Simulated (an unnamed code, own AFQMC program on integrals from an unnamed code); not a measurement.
# GeHO (doublet): AFQMC on the coupled-cluster ladder at scale of all distances = 1.111, cc-pVDZ, part 2 of 2

unnamed code, Gaussian basis, and an in-house AFQMC program on its integrals; all values are calculated; cc-pVDZ, frozen cores. Earlier steps stand in the parts before.

## (9) CCSDT(Q) on UHF

Contents of in.yaml:

```yaml
crystal:
  periodic: [false, false, false]
  atoms:
    - {symbol: Ge, position_ang: [0.000000, 0.014884, 0.381351]}
    - {symbol: O, position_ang: [0.000000, -0.119155, -1.598447]}
    - {symbol: H, position_ang: [0.000000, 0.818709, -2.110392]}
basis:
  gaussian: {orbitals: cc-pVDZ}
magnetization: {spin_polarized: true, initial_magnetization: 1}
correlation: {method: ccsdt_q, electrons: outside_noble_gas}
```

Command:

```
> dft run in.yaml --threads 1 --pin off --events-out ev --progress --plain --max-ram 1382MiB
```

Output, shortened:

```text
Functional definition: HF
  name "HF"
  cite "Fock, Z. Phys. 61, 126 (1930) doi:10.1007/BF01340294"
  parent pbe
[...]
855 factors; integrals over basis functions are off by at most 1.1e-7 eV
[...]
mean field -58524.81629199 eV, -2150.7473291855 hartree, gradient 3.2e-6 eV, S^2 0.763339; 15 other end points of the search recorded, 0 dependent functions left out
determinant -58524.81629199 eV, -2150.7473291855 hartree, with singles and doubles -58532.30979569 eV, -2151.0227103669 hartree
determinant -58524.57629594 eV, -2150.7385094933 hartree, with singles and doubles -58531.98540882 eV, -2151.0107893694 hartree
determinant -58522.00114306 eV, -2150.6438743702 hartree, with singles and doubles -58528.21747987 eV, -2150.8723205347 hartree
determinant -58521.76299027 eV, -2150.6351224166 hartree, with singles and doubles -58528.42090146 eV, -2150.8797961402 hartree
[...]
determinant -58521.35464968 eV, -2150.6201161770 hartree, with singles and doubles -58529.13331326 eV, -2150.9059767908 hartree
determinant -58524.81629199 eV, -2150.7473291855 hartree, with singles and doubles -58532.31056560 eV, -2151.0227386607 hartree
determinant -58524.57629594 eV, -2150.7385094933 hartree, with singles and doubles -58531.98601811 eV, -2151.0108117604 hartree
15 core orbitals not correlated: weight in the atoms' cores, before any rotation towards them, 0.999 or more for the frozen orbitals, at most 0.002 for the correlated occupied ones
reference -58524.81629199 eV, -2150.7473291855 hartree; 6, 5 occupied and 25, 26 virtual orbitals, 855 factors
second order -7.05725512 eV of doubles, -0.00000000 eV of singles
cycle   1  -7.08474108 eV  change   -2.7e-2 eV  update   1.2e-1
[...]
cycle  21  -7.75270418 eV  change   -7.5e-7 eV  update   1.1e-6
perturbative correction -0.03774613 eV, -0.0013871448 hartree
Total energy: -58532.60674231 eV, -2151.0336229539 hartree
```

It took 28 s on 1 thread of Arm Neoverse V1, shared host; peak memory 0.26 GiB.

From the report: ⟨S²⟩ of the determinant 0.763 (pure doublet: 0.75); correlation -7.7905 eV; T1 0.032; largest double amplitude 0.07.

## (10) Phaseless AFQMC, CISD trial on UHF

It reads the integrals that the CCSD(T) run on this determinant wrote.

Command:

```
> afqmc ham --method phaseless --trial cisd --walkers 60 --populations 1 --least-time 40 --time-step 0.005 --steps-per-block 50 --equilibration-blocks 28 --max-blocks 300 --target-error 0.0004 --factor-cut 1e-05 --start spin_pure --seed 3743 --release-times 0.24,0.51,0.99,1.62,2.4 --release-step 0.03 --release-every 4 --taylor-order 6
```

Output:

```text
orbitals 31  electrons 6 5  factors 229 of 501
reference energy -2150.74732386 Eh
CCSD correlation -0.27540948 Eh in 14 cycles, weight of the determinant in the CISD state 0.8745
energy of the start -2151.022219 Eh
 block  time / (1/Eh)  mean weight  energy / Eh
     1     0.250  1.0018  -2151.021220
     2     0.500  1.0001  -2151.023536
     3     0.750  1.0021  -2151.028343
     4     1.000  0.9990  -2151.027020
     5     1.250  0.9986  -2151.025265
     6     1.500  0.9987  -2151.026999
     7     1.750  0.9970  -2151.024805
     8     2.000  1.0017  -2151.038308
     9     2.250  0.9999  -2151.029223
    10     2.500  0.9999  -2151.030066
    17     4.250  1.0016  -2151.043289
    25     6.250  0.9995  -2151.034262
    33     8.250  1.0005  -2151.041417
    41    10.250  0.9996  -2151.048596
    49    12.250  0.9993  -2151.034446
    57    14.250  0.9988  -2151.025636
    65    16.250  1.0027  -2151.095419
    73    18.250  1.0017  -2151.034741
    81    20.250  0.9992  -2151.023301
    89    22.250  1.0006  -2151.036048
    97    24.250  0.9979  -2151.031898
   105    26.250  1.0002  -2151.033341
   113    28.250  1.0007  -2151.024587
   121    30.250  1.0023  -2151.030201
   129    32.250  1.0000  -2151.040643
   137    34.250  0.9997  -2151.041345
   145    36.250  0.9997  -2151.024797
   153    38.250  1.0020  -2151.040965
   161    40.250  0.9975  -2151.033092
   169    42.250  1.0000  -2151.041585
   177    44.250  0.9978  -2151.020915
   185    46.250  0.9996  -2151.026651
   193    48.250  0.9994  -2151.032316
   201    50.250  0.9992  -2151.052007
   209    52.250  1.0032  -2151.027856
   217    54.250  1.0018  -2151.031464
   225    56.250  1.0000  -2151.030988
   233    58.250  1.0027  -2151.024915
   241    60.250  0.9965  -2151.031699
   249    62.250  1.0028  -2151.029284
   257    64.250  1.0011  -2151.022402
   265    66.250  1.0004  -2151.048483
   273    68.250  0.9993  -2151.038869
   281    70.250  0.9989  -2151.024809
   289    72.250  1.0012  -2151.028394
   297    74.250  0.9990  -2151.024688
   305    76.250  1.0030  -2151.030424
   313    78.250  1.0000  -2151.037592
   321    80.250  0.9987  -2151.024147
blocks merged  error / Eh  count
     1  0.000588  300
     2  0.000707  150
     4  0.000833  75
     8  0.000993  37
    16  0.001203  18
    32  0.001000  9
released: time / (1/Eh)  energy / Eh  error  mean overlap
  0.24  -2151.034177  0.000868  1.0026
  0.51  -2151.034126  0.000686  0.9905
  0.99  -2151.033739  0.000839  0.9976
  1.62  -2151.034014  0.001065  0.9686
  2.40  -2151.033140  0.001260  0.9906
energy -2151.033685 +/- 0.001203 Eh
```

Energy -58532.6084 ± 0.0327 eV. The run doesn't count as converged. Caveats: constraint bias not in the error; error above the target.

## (11) Phaseless AFQMC, single-determinant trial on UHF

It reads the integrals that the CCSD(T) run on this determinant wrote.

Command:

```
> afqmc ham --method phaseless --trial hf --walkers 120 --populations 1 --least-time 40 --time-step 0.005 --steps-per-block 20 --equilibration-blocks 112 --max-blocks 600 --target-error 0.0012000000000000001 --factor-cut 1e-05 --start spin_pure --seed 7434 --taylor-order 6
```

Output:

```text
orbitals 31  electrons 6 5  factors 229 of 501
reference energy -2150.74732386 Eh
CCSD correlation -0.27540948 Eh in 14 cycles, weight of the determinant in the CISD state 0.8745
energy of the start -2150.747485 Eh
 block  time / (1/Eh)  mean weight  energy / Eh
     1     0.100  1.0017  -2150.832800
     2     0.200  1.0012  -2150.862176
     3     0.300  1.0014  -2150.896502
     4     0.400  1.0027  -2150.952919
     5     0.500  1.0002  -2150.960660
     6     0.600  1.0010  -2150.977588
     7     0.700  1.0025  -2150.980415
     8     0.800  1.0016  -2150.978605
     9     0.900  0.9998  -2151.000991
    10     1.000  1.0046  -2151.008795
    18     1.800  1.0000  -2151.020513
    35     3.500  1.0006  -2151.048592
    52     5.200  0.9998  -2151.077938
    69     6.900  1.0003  -2150.982382
    86     8.600  1.0012  -2151.105599
   103    10.300  0.9988  -2150.972547
   120    12.000  1.0023  -2151.048229
   137    13.700  0.9981  -2151.061318
   154    15.400  0.9992  -2151.026385
   171    17.100  0.9988  -2151.006607
   188    18.800  1.0016  -2151.052633
   205    20.500  0.9994  -2151.035039
   222    22.200  1.0024  -2151.102445
   239    23.900  1.0006  -2151.030399
   256    25.600  1.0005  -2151.064460
   273    27.300  0.9977  -2151.060917
   290    29.000  0.9996  -2151.070302
   307    30.700  1.0010  -2151.041889
   324    32.400  0.9993  -2151.056149
   341    34.100  0.9997  -2151.033671
   358    35.800  0.9994  -2150.998182
   375    37.500  1.0012  -2151.006449
   392    39.200  0.9987  -2151.022513
   409    40.900  0.9999  -2151.049364
   426    42.600  0.9986  -2150.977454
   443    44.300  1.0006  -2151.107625
   460    46.000  0.9978  -2151.050621
   477    47.700  1.0004  -2151.057904
   494    49.400  1.0008  -2151.000522
   511    51.100  1.0005  -2151.057376
   528    52.800  1.0008  -2151.075249
   545    54.500  1.0034  -2151.048285
   562    56.200  0.9990  -2151.044478
   579    57.900  1.0017  -2151.030121
   596    59.600  1.0002  -2151.023239
   613    61.300  0.9976  -2151.039437
   630    63.000  0.9991  -2151.087563
   647    64.700  1.0030  -2151.067527
   664    66.400  0.9998  -2151.070334
   681    68.100  1.0018  -2151.045445
   698    69.800  1.0012  -2151.038283
blocks merged  error / Eh  count
     1  0.001288  600
     2  0.001685  300
     4  0.002114  150
     8  0.002634  75
    16  0.002908  37
    32  0.002288  18
    64  0.002019  9
energy -2151.042652 +/- 0.002908 Eh
```

Hardware: 1 thread of Arm Neoverse V1, shared host.

Energy -58532.8524 ± 0.0791 eV. Caveats: constraint bias not in the error; error above the target.

## (12) Free-projection AFQMC, CISD trial on UHF

It reads the integrals that the CCSD(T) run on this determinant wrote.

Command:

```
> afqmc ham --method free --trial cisd --walkers 60 --time-step 0.03 --max-blocks 80 --target-error 0.0004 --factor-cut 1e-05 --seed 2472 --times 0,0.21,0.42,0.81,1.2,1.8,2.4,3 --taylor-order 8
```

Output:

```text
orbitals 31  electrons 6 5  factors 229 of 501
reference energy -2150.74732386 Eh
CCSD correlation -0.27540948 Eh in 14 cycles, weight of the determinant in the CISD state 0.8745
repeat  energy at the last time / Eh  error
    10  -2151.032422  0.001708
    20  -2151.033169  0.001351
    30  -2151.033020  0.001039
    40  -2151.033105  0.000911
    50  -2151.033062  0.000846
    60  -2151.033405  0.000809
    70  -2151.033467  0.000784
    80  -2151.033654  0.000710
time / (1/Eh)  energy / Eh  error  mean overlap
  0.00  -2151.022439  0.000320  1.1435
  0.21  -2151.027997  0.000379  1.1359
  0.42  -2151.029823  0.000390  1.1370
  0.81  -2151.031405  0.000452  1.1426
  1.20  -2151.031848  0.000458  1.1456
  1.80  -2151.032736  0.000553  1.1578
  2.40  -2151.032091  0.000759  1.1851
  3.00  -2151.033654  0.000710  1.1594
energy -2151.033654 +/- 0.000710 Eh
```

Energy -58532.6076 ± 0.0193 eV. Caveats: remainder of the start not in the error; error above the target.

## (13) AFQMC on the ladder

On the UHF determinant, counted from CCSDT(Q) (a yardstick, not exact):

```
                                                             level  energy (eV)  from CCSDT(Q) (kcal/mol)  statistical error (kcal/mol)
                                                                HF  -58524.8161                   +179.66                                       
                                                               MP2  -58531.8734                    +16.91                                       
                                                              CCSD  -58532.3104                     +6.83                                       
                                                           CCSD(T)  -58532.5463                     +1.39                                       
                                                          CCSDT(Q)  -58532.6067                      0.00                                       
Phaseless AFQMC, single-determinant trial, step 0.005, 120 walkers  -58532.8524                     -5.67                          1.82
          Free-projection AFQMC, CISD trial, step 0.03, 60 walkers  -58532.6076                     -0.02                          0.45
```

The functionals' totals stand on their own zeros and serve differences with other points: PBE -58569.045 eV; r2SCAN -58578.219 eV; PBE0 -58570.204 eV; B3LYP -58580.908 eV; wB97M-V -58575.872 eV; B2PLYP -58566.595 eV.

## (14) What came out

This closing draws on all 2 parts.

| quantity | value |
| --- | --- |
| CCSD(T) on UHF from CCSDT(Q) | +1.39 kcal/mol |
| Phaseless AFQMC, single-determinant trial on UHF from CCSDT(Q) | -5.67 ± 1.82 kcal/mol |
| Free-projection AFQMC, CISD trial on UHF from CCSDT(Q) | -0.02 ± 0.45 kcal/mol |

What this shows: Free projection has no constraint; at the last time it gives -0.02 ± 0.45 kcal/mol, and from a start that isn't spin pure other spins can mix in. Error bars are statistical and leave out the constraint, the time step and what remains of the start.
